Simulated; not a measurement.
# LaMg3: from the listed structure to its properties

The task, for LaMg3: relax cell and atoms and compute bands, density of states and charges.

Computed with an electronic-structure code (DFT PBEsol, scalar-relativistic, plane waves, PAW, unless a step's input says otherwise).

**What was measured.**

“Magnetic properties of the heavy fermion antiferromagnet CeMg3”, 2010, arxiv:1011.5414 reports, for a bulk crystal of LaMg3: lattice constant a 7.468 Å.

The results are compared with them further down.

## (1) Starting point

Symmetry: Fm-3m, No. 225, cubic system. The conventional cell has a = 7.493 Å, b = 7.493 Å, c = 7.493 Å, α = 90.00°, β = 90.00°, γ = 90.00°. La (site symmetry m-3m) has 8 Mg at 3.24 Å as nearest neighbours. Mg (site symmetry m-3m) is surrounded by 8 Mg at 3.24 Å. Mg (site symmetry -43m) is surrounded by 4 La at 3.24 Å and 4 Mg at 3.24 Å.

Coordinates:

```
La Mg
1.0
     0.00000    3.74650    3.74650
     3.74650    0.00000    3.74650
     3.74650    3.74650    0.00000
La Mg
1 3
Direct
  0.00000 0.00000 0.00000
  0.50000 0.50000 0.50000
  0.25000 0.25000 0.25000
  0.75000 0.75000 0.75000
```

The structure comes from the Crystallography Open Database.

## (2) Probe: one point at the start

File input.yaml:

```yaml
crystal:
  lattice:
    - [0.0, 3.7465, 3.7465]
    - [3.7465, 0.0, 3.7465]
    - [3.7465, 3.7465, 0.0]
  atoms:
    - { symbol: La, position: [0.0, 0.0, 0.0] }
    - { symbol: Mg, position: [0.5, 0.5, 0.5] }
    - { symbol: Mg, position: [0.25, 0.25, 0.25] }
    - { symbol: Mg, position: [0.75, 0.75, 0.75] }
basis:
  ecutwfc: 420
kpoints:
  mp_grid: { grid: [4, 4, 4] }
hamiltonian:
  xc: pbesol
scf:
  occupations: { method: gaussian, width: 0.1 }
output:
  forces: true
  stress: true
  eigenvalues: true
```

Launch:

```sh
$ dft run input.yaml --threads 2 --pin off --max-ram 5120MiB --backend cpu --events-out ev --progress --plain --runs-dir out
```

Log (excerpt; [...] marks lines left out):

```text
[...]
SCF converged after 6 iterations
Free energy (F): -11897.936546 eV
[...]
E sigma→0 (E₀):  -11897.934107 eV
Entropy (-TS):   -0.004878 eV (-1.220 meV/atom)
Fermi energy:    7.217984 eV
[...]
--- Forces (eV/Å), atoms counted from 1 ---
  atom   1  La    -0.00000000    -0.00000000     0.00000000
  atom   2  Mg     0.00000000    -0.00000000    -0.00000000
  atom   3  Mg     0.00000000     0.00000000    -0.00000000
  atom   4  Mg     0.00000000    -0.00000000     0.00000000
[...]
--- Stress (GPa, compression-positive) ---
       -0.767800      -0.000000      -0.000000
       -0.000000      -0.767800      -0.000000
        0.000000      -0.000000      -0.767800
  P = ⅓ Tr σ = -0.7678 GPa (-7.678 kbar)
--- Band table (eV; the first three rows and the last of 8) ---
  k-point 0: bands = ["-67.9289", "-67.9180", "-67.9179", "-34.8707", "-34.8707", "-34.8707", "-34.8626", "-34.8626", "-34.8626", "-34.8577", "-34.8577", "-34.8577", "-25.5407", "-9.2532", "-9.2532", "-9.2532", "1.6338", "6.5471", "6.5471", "6.5471", "8.1376", "8.1376", "8.1972", [...]
[...]
```

It took 2.6 s on 2 threads of Intel Xeon at 2.50GHz (Skylake/Cascade Lake), shared host; peak memory 0.37 GiB.

From the probe: pressure -0.8 GPa, largest force 0.00 eV/Å, gap on this mesh none (metal). The gap decides the next run's mesh: 10×10×10 points.

## (3) Full relaxation

Changes to input.yaml since step 2:

```diff
@@ -13,3 +13,3 @@
 kpoints:
-  mp_grid: { grid: [4, 4, 4] }
+  mp_grid: { grid: [10, 10, 10] }
 hamiltonian:
@@ -22 +22,6 @@
   eigenvalues: true
+relax:
+  adjacent_minimum: "off"
+  f_tol: 0.005
+  max_steps: 80
+  cell: { stress_tol: 0.05 }
```

Launch:

```sh
$ dft run input.yaml --threads 2 --pin off --max-ram 5120MiB --backend cpu --events-out ev --progress --plain --runs-dir out
```

Log:

```text
Warning: RAYON_NUM_THREADS=2 ignored (pool sized by the plan → 2); use --threads N
Engine: dft, x86_64-unknown-linux-gnu
Pseudopotentials: kind: paw
Pseudopotential: La, paw, valence charge 11, recommended cutoff 420 eV (normal), La.paw
Pseudopotential: Mg, paw, valence charge 10, recommended cutoff 420 eV (normal), Mg.paw
Functional definition: PBEsol
  exchange = pbesol_x
  correlation = pbesol_c
Crystal: 4 atoms, lattice volume = 105.174 Å³
Basis set: ecut = 420 eV, 2085 PW (Γ), exchange–correlation on 72×72×72 points (8 copies of the dense FFT grid, shifted against one another)
Bands: 25, of which v1, the nominal top of the filled ones, is band 21 counted from 1 (20 counted from 0)
Symmetry: 48 space group operations
Space group: Fm-3m (ITA 225), of the structure as read, at distance tolerance 4.7e-5 Å
k-points: 47 of 1000
Non-local potential: La, projectors of the file, l = 0: 3, l = 1: 2, l = 2: 2, l = 3: 3
Non-local potential: Mg, projectors of the file, l = 0: 3, l = 1: 2, l = 2: 1
PAW form: soft (Blöchl's): semilocal exchange-correlation on the pseudo side does not see the compensation charge
PAW frozen core: La, regenerated for the run's functional, and the local potential with it (the file was generated under x = pbe(κ = 0.804, μ = 0.2195149727645171), c = pbe(β = 0.06672455060314922))
PAW frozen core: Mg, regenerated for the run's functional, and the local potential with it (the file was generated under x = pbe(κ = 0.804, μ = 0.2195149727645171), c = pbe(β = 0.06672455060314922))
PAW one-centre angular grid: La, 590 points (default); XC on 64 Gauss nodes
PAW one-centre angular grid: Mg, 110 points (default); XC on 64 Gauss nodes
Initial density: superposition of atomic densities (neutral atoms: chi_scale 0, normalization atom), corrected by the library's trained network
Initial wavefunctions: pseudopotential atomic-orbital guess
Functional: x = pbesol(κ = 0.804, μ = 0.12345679012345678), c = pbesol(β = 0.046)
SCF iter   1: F=—  HF=-11897.939083 eV  |F-HF|=—  |Δ(HF+E_count)|=         —  Δρ=1.96e-3  dr2=1.95e-3  ethr=1.77e-3  ⟨swp⟩=5.1  Hψ=4530  notcnv=0
preconditioner: auto → Kerker (q_TF=auto, 2.332 Å⁻¹)  [metal: Δε(μ)=0.043 eV  Ē_g=3.257 eV  σ=0.100 eV  W_gap=0.24  n_scr=14 (ndim 8)  ℏωp=10.9 eV  f_vac=0.000  D(μ)=2.50/eV (n_scr^D=14)]
SCF iter   2: F=—  HF=-11897.937967 eV  |F-HF|=—  |Δ(HF+E_count)|=   1.12e-3  Δρ=8.43e-4  dr2=5.11e-4  ethr=4.75e-6  ⟨swp⟩=2.6  Hψ=2710  notcnv=0  defer=3
SCF iter   3: F=—  HF=-11897.937829 eV  |F-HF|=—  |Δ(HF+E_count)|=   1.38e-4  Δρ=2.36e-4  dr2=8.79e-5  ethr=1.25e-6  ⟨swp⟩=2.3  Hψ=2138  notcnv=0  defer=3
SCF iter   4: F=—  HF=-11897.937804 eV  |F-HF|=—  |Δ(HF+E_count)|=   2.51e-5  Δρ=3.93e-5  dr2=3.44e-6  ethr=2.14e-7  ⟨swp⟩=2.0  Hψ=1384  notcnv=0  defer=3
SCF iter   5: F=—  HF=-11897.937803 eV  |F-HF|=—  |Δ(HF+E_count)|=   1.22e-6  Δρ=1.05e-5  dr2=1.77e-7  ethr=8.39e-9  ⟨swp⟩=2.0  Hψ=1568  notcnv=0  defer=3
SCF iter   6: F=-11897.937802 eV  HF=-11897.937802 eV  |F-HF|=8.22e-9  |Δ(HF+E_count)|=   4.93e-8  Δρ=2.74e-6  dr2=1.05e-8  ethr=2.44e-10  ⟨swp⟩=7.1  Hψ=4838  notcnv=0
SCF 1 converged in 6 iterations: F = -11897.937802 eV  dr2 = 1.05e-8
relax step   1: F+E_penalty+E_count = -11897.93780249 eV  Δ(F+E_penalty+E_count) = +0.000e0 eV  max|allowed force component| = 4.048e-18 eV/Å  Δτ_max = 0.0000 Å  P = -0.975 GPa  Ω = 105.174 Å³  (6 SCF iters, dr2 threshold 1.00e-7 eV, accepted)
Crystal: 4 atoms, lattice volume = 102.632 Å³
Basis set: ecut = 420 eV, 1989 PW (Γ), exchange–correlation on 72×72×72 points (8 copies of the dense FFT grid, shifted against one another)
Initial density: handed on by an earlier stage of this run
Initial wavefunctions: those handed on with the density
iter 1 solved again at ethr=1.16e-6 eV; its pass at ethr=3.10e-3 eV (dr2=4.77e-4 eV) is discarded
SCF iter   1: F=—  HF=-11897.946472 eV  |F-HF|=—  |Δ(HF+E_count)|=         —  Δρ=6.00e-4  dr2=4.81e-4  ethr=1.16e-6  ⟨swp⟩=2.2  Hψ=7461  notcnv=0
preconditioner: auto → Kerker (q_TF=auto, 2.341 Å⁻¹)  [metal: Δε(μ)=0.038 eV  Ē_g=3.334 eV  σ=0.100 eV  W_gap=0.21  n_scr=14 (ndim 8)  ℏωp=11.0 eV  f_vac=0.000  D(μ)=2.46/eV (n_scr^D=14)]
SCF iter   2: F=—  HF=-11897.946337 eV  |F-HF|=—  |Δ(HF+E_count)|=   1.34e-4  Δρ=3.68e-4  dr2=2.15e-4  ethr=1.16e-6  ⟨swp⟩=1.0  Hψ=1175  notcnv=0
SCF iter   3: F=—  HF=-11897.946232 eV  |F-HF|=—  |Δ(HF+E_count)|=   1.06e-4  Δρ=6.25e-5  dr2=7.27e-6  ethr=5.23e-7  ⟨swp⟩=2.0  Hψ=1452  notcnv=0
SCF iter   4: F=-11897.946230 eV  HF=-11897.946230 eV  |F-HF|=3.86e-9  |Δ(HF+E_count)|=   1.99e-6  Δρ=9.98e-6  dr2=1.17e-7  ethr=9.76e-10  ⟨swp⟩=5.7  Hψ=5979  notcnv=0
SCF 2 converged in 4 iterations: F = -11897.946230 eV  dr2 = 1.17e-7
relax step   2: F+E_penalty+E_count = -11897.94622955 eV  Δ(F+E_penalty+E_count) = -8.427e-3 eV  max|allowed force component| = 5.204e-17 eV/Å  Δτ_max = 0.0000 Å  P = -0.064 GPa  Ω = 102.632 Å³  energy of the carried Pulay correction = +3.917e-5 eV  (4 SCF iters, dr2 threshold 4.00e-7 eV, accepted)
Crystal: 4 atoms, lattice volume = 102.458 Å³
iter 1 solved again at ethr=6.37e-9 eV; its pass at ethr=3.10e-3 eV (dr2=2.61e-6 eV) is discarded
SCF iter   1: F=—  HF=-11897.946276 eV  |F-HF|=—  |Δ(HF+E_count)|=         —  Δρ=4.48e-5  dr2=2.90e-6  ethr=6.37e-9  ⟨swp⟩=3.0  Hψ=7128  notcnv=0
preconditioner: auto → Kerker (q_TF=auto, 2.342 Å⁻¹)  [metal: Δε(μ)=0.039 eV  Ē_g=3.336 eV  σ=0.100 eV  W_gap=0.21  n_scr=14 (ndim 8)  ℏωp=11.0 eV  f_vac=0.000  D(μ)=2.45/eV (n_scr^D=14)]
SCF iter   2: F=—  HF=-11897.946267 eV  |F-HF|=—  |Δ(HF+E_count)|=   9.20e-6  Δρ=2.85e-5  dr2=1.35e-6  ethr=6.37e-9  ⟨swp⟩=1.0  Hψ=1175  notcnv=0
SCF iter   3: F=—  HF=-11897.946266 eV  |F-HF|=—  |Δ(HF+E_count)|=   6.31e-7  Δρ=5.64e-6  dr2=5.69e-8  ethr=3.30e-9  ⟨swp⟩=2.0  Hψ=1396  notcnv=0
SCF iter   4: F=-11897.946266 eV  HF=-11897.946266 eV  |F-HF|=5.46e-11  |Δ(HF+E_count)|=   1.43e-8  Δρ=8.30e-7  dr2=8.10e-10  ethr=2.51e-11  ⟨swp⟩=6.2  Hψ=4957  notcnv=0
SCF 3 converged in 4 iterations: F = -11897.946266 eV  dr2 = 8.10e-10
relax step   3: F+E_penalty+E_count = -11897.94626591 eV  Δ(F+E_penalty+E_count) = -3.636e-5 eV  max|allowed force component| = 5.146e-17 eV/Å  Δτ_max = 0.0000 Å  P = +0.002 GPa  Ω = 102.458 Å³  energy of the carried Pulay correction = +4.189e-5 eV  (4 SCF iters, dr2 threshold 1.03e-8 eV, accepted)
Initial wavefunctions: pseudopotential atomic-orbital guess (no wavefunctions were taken with the density)
iter 1 solved again at ethr=7.16e-9 eV; its pass at ethr=3.10e-3 eV (dr2=2.94e-6 eV) is discarded
SCF iter   1: F=—  HF=-11897.946231 eV  |F-HF|=—  |Δ(HF+E_count)|=         —  Δρ=4.99e-6  dr2=4.12e-9  ethr=7.16e-9  ⟨swp⟩=5.3  Hψ=9006  notcnv=0
SCF iter   2: F=—  HF=-11897.946224 eV  |F-HF|=—  |Δ(HF+E_count)|=   7.37e-6  Δρ=2.47e-6  dr2=1.16e-9  ethr=1.01e-11  ⟨swp⟩=2.6  Hψ=2189  notcnv=0
SCF iter   3: F=—  HF=-11897.946224 eV  |F-HF|=—  |Δ(HF+E_count)|=  8.80e-10  Δρ=5.41e-7  dr2=1.38e-10  ethr=2.83e-12  ⟨swp⟩=2.5  Hψ=2101  notcnv=0
SCF iter   4: F=-11897.946224 eV  HF=-11897.946224 eV  |F-HF|=5.46e-12  |Δ(HF+E_count)|=  5.46e-12  Δρ=8.82e-8  dr2=9.20e-12  ethr=1.00e-12  ⟨swp⟩=4.2  Hψ=3733  notcnv=0
SCF 4 converged in 4 iterations: F = -11897.946224 eV  dr2 = 9.20e-12
relax step   4: F+E_penalty+E_count = -11897.94622405 eV  Δ(F+E_penalty+E_count) = +4.186e-5 eV  max|allowed force component| = 5.031e-17 eV/Å  Δτ_max = 0.0000 Å  P = +0.003 GPa  Ω = 102.458 Å³  stress off target by 2.50e-3 GPa  SCF on the basis re-selected at this cell (its energy is not comparable with the rows above)  (4 SCF iters)
basis re-selected at this cell: Δ(F+E_penalty+E_count) = +4.186e-5 eV, ΔP = +0.000 GPa vs the last step (what re-selecting the basis moved, of the pressure what is left beyond the Pulay correction that the steps carried, after the strain that the cell walked since its last selection, with what the two solves' SCF thresholds leave and, on support functions, any second-order correction that the steps lacked; it is no measure of the basis error at this ecutwfc). This SCF's stress stands 2.50e-3 GPa from its target on what of the cell is left free (relax.cell.stress_tol is 5.00e-2 GPa) and its largest allowed force component is 5.03e-17 eV/Å (relax.f_tol is 5.00e-3 eV/Å): within both
SCF converged after 4 iterations
Free energy (F): -11897.946224 eV
Harris-Foulkes:  -11897.946224 eV  (|F-HF|=5.46e-12)
Internal energy: -11897.933973 eV  (E = F + TS)
E sigma→0 (E₀):  -11897.940099 eV
Entropy (-TS):   -0.012251 eV (-3.063 meV/atom)
Fermi energy:    7.626205 eV
--- Per-component energies (eV) ---
  E_band       = -1082.463598
  E_kinetic    = 418.179193
  E_local      = -5194.342448  (includes V_loc(G=0)·N_el)
  E_nonlocal   = 385.341339
  E_hartree    = 1854.918762
  E_xc         = -223.239863
  E_vxc        = -257.318773  (∫ρ·V_xc dr)
  E_paw        = -6171.619827  (= ΣΔE_a)
  E_vpaw       = -144.160608  (= ΣTr[D̂ρ^β])
  E_aug_tail   = -0.000004  (compensation charges beyond the density's cutoff)
  E_ewald      = -2967.517220
  E_core_change = 0.346096  (= ΣΔE_core)
  E_smearing   = -0.012251  (= −TS)
  E_closure    = -0.000000  (closes the sum)
  Σ components = -11897.946224   (vs F -11897.946224, Δ=0.00e0)
--- Forces (eV/Å), atoms counted from 1 ---
  atom   1  La    -0.00000000     0.00000000     0.00000000
  atom   2  Mg     0.00000000    -0.00000000     0.00000000
  atom   3  Mg     0.00000000     0.00000000     0.00000000
  atom   4  Mg    -0.00000000    -0.00000000     0.00000000
  max |Σ_I F_I| component: 6.94e-18 eV/Å
--- Stress (GPa, compression-positive) ---
        0.002502      -0.000000      -0.000000
       -0.000000       0.002502      -0.000000
       -0.000000      -0.000000       0.002502
  P = ⅓ Tr σ = 0.0025 GPa (0.025 kbar)
--- Band table (eV; the first three rows and the last of 47) ---
  k-point 0: bands = ["-67.6415", "-67.6411", "-67.6220", "-34.5865", "-34.5865", "-34.5865", "-34.5856", "-34.5856", "-34.5856", "-34.5602", "-34.5602", "-34.5602", "-25.2000", "-8.9273", "-8.9273", "-8.9273", "1.8139", "6.7740", "6.7740", "6.7740", "8.3906", "8.3906", "8.5092", "8.7961", "8.7961"]
  k-point 1: bands = ["-67.6415", "-67.6411", "-67.6220", "-34.5868", "-34.5866", "-34.5866", "-34.5856", "-34.5856", "-34.5852", "-34.5603", "-34.5601", "-34.5601", "-25.1997", "-8.9354", "-8.9284", "-8.9284", "1.9177", "6.5178", "6.8127", "6.8127", "8.1271", "8.1271", "8.6141", "8.7847", "9.0366"]
  k-point 2: bands = ["-67.6414", "-67.6411", "-67.6220", "-34.5872", "-34.5868", "-34.5868", "-34.5855", "-34.5855", "-34.5848", "-34.5604", "-34.5600", "-34.5600", "-25.1989", "-8.9562", "-8.9311", "-8.9311", "2.2191", "5.9743", "6.8595", "6.8595", "7.9198", "7.9198", "8.4534", "9.0228", "9.2503"]
  k-point 46: bands = ["-67.6413", "-67.6412", "-67.6221", "-34.5893", "-34.5874", "-34.5869", "-34.5858", "-34.5838", "-34.5837", "-34.5608", "-34.5601", "-34.5594", "-25.1958", "-8.9885", "-8.9730", "-8.9564", "4.4663", "5.0071", "5.1028", "6.0698", "8.0482", "8.5868", "9.1161", "9.2921", "9.3056"]
--- Relaxed structure (3 steps of the walk, 3 accepted, 1 SCFs on fresh bases) ---
  F+E_penalty+E_count = -11897.94622405 eV   max|allowed force component| = 5.031e-17 eV/Å   (the final SCF, on the basis selected at the relaxed cell)
  cell:  # Å, volume = 102.4580 Å³
    - [-1.3693812338406897e-34, 3.713972082272806, 3.713972082272806]
    - [3.713972082272806, -3.980759400699679e-34, 3.713972082272806]
    - [3.713972082272806, 3.713972082272806, -1.847072361924651e-34]
  atoms:
    - { symbol: La, position: [4.2369880457771707e-35, -1.1981372198959138e-34, 3.882232332623625e-36] }
    - { symbol: Mg, position: [0.49999999999999994, 0.49999999999999994, 0.49999999999999994] }
    - { symbol: Mg, position: [0.24999999999999997, 0.24999999999999997, 0.24999999999999997] }
    - { symbol: Mg, position: [0.7499999999999998, 0.7499999999999998, 0.7499999999999998] }
```

Run time: 28 s. Hardware: 2 threads of Intel Xeon at 2.50GHz (Skylake/Cascade Lake), shared host; peak memory 0.46 GiB.

Relaxation path:

| step | energy from step 1 (eV/cell) | largest force component (eV/Å) | pressure (GPa) | volume (Å³) |
| --- | --- | --- | --- | --- |
| 1 | 0.0000 | 0.0000 | -0.98 | 105.17 |
| 2 | -0.0084 | 0.0000 | -0.06 | 102.63 |
| 3 | -0.0085 | 0.0000 | 0.00 | 102.46 |
| 4 | -0.0084 | 0.0000 | 0.00 | 102.46 |

Step 1 is the start. Step 4 repeats the geometry before it on a plane-wave basis chosen anew for that cell, so its energy need not be comparable with the rows above.

Lengths and angles in the start's conventional setting:

|  | before | after | change |
| --- | --- | --- | --- |
| a (Å) | 7.493 | 7.428 | -0.9 % |
| b (Å) | 7.493 | 7.428 | -0.9 % |
| c (Å) | 7.493 | 7.428 | -0.9 % |
| volume (Å³/atom) | 26.29 | 25.61 | -2.6 % |
| shortest distance (Å) | 3.245 | 3.216 | -0.9 % |
| space group (0.01 Å) | Fm-3m | Fm-3m | same |

Forces and stress were held to the start's 48 operations: a distortion of lower symmetry was not tested.

(Part 1 of 2 ends here.)
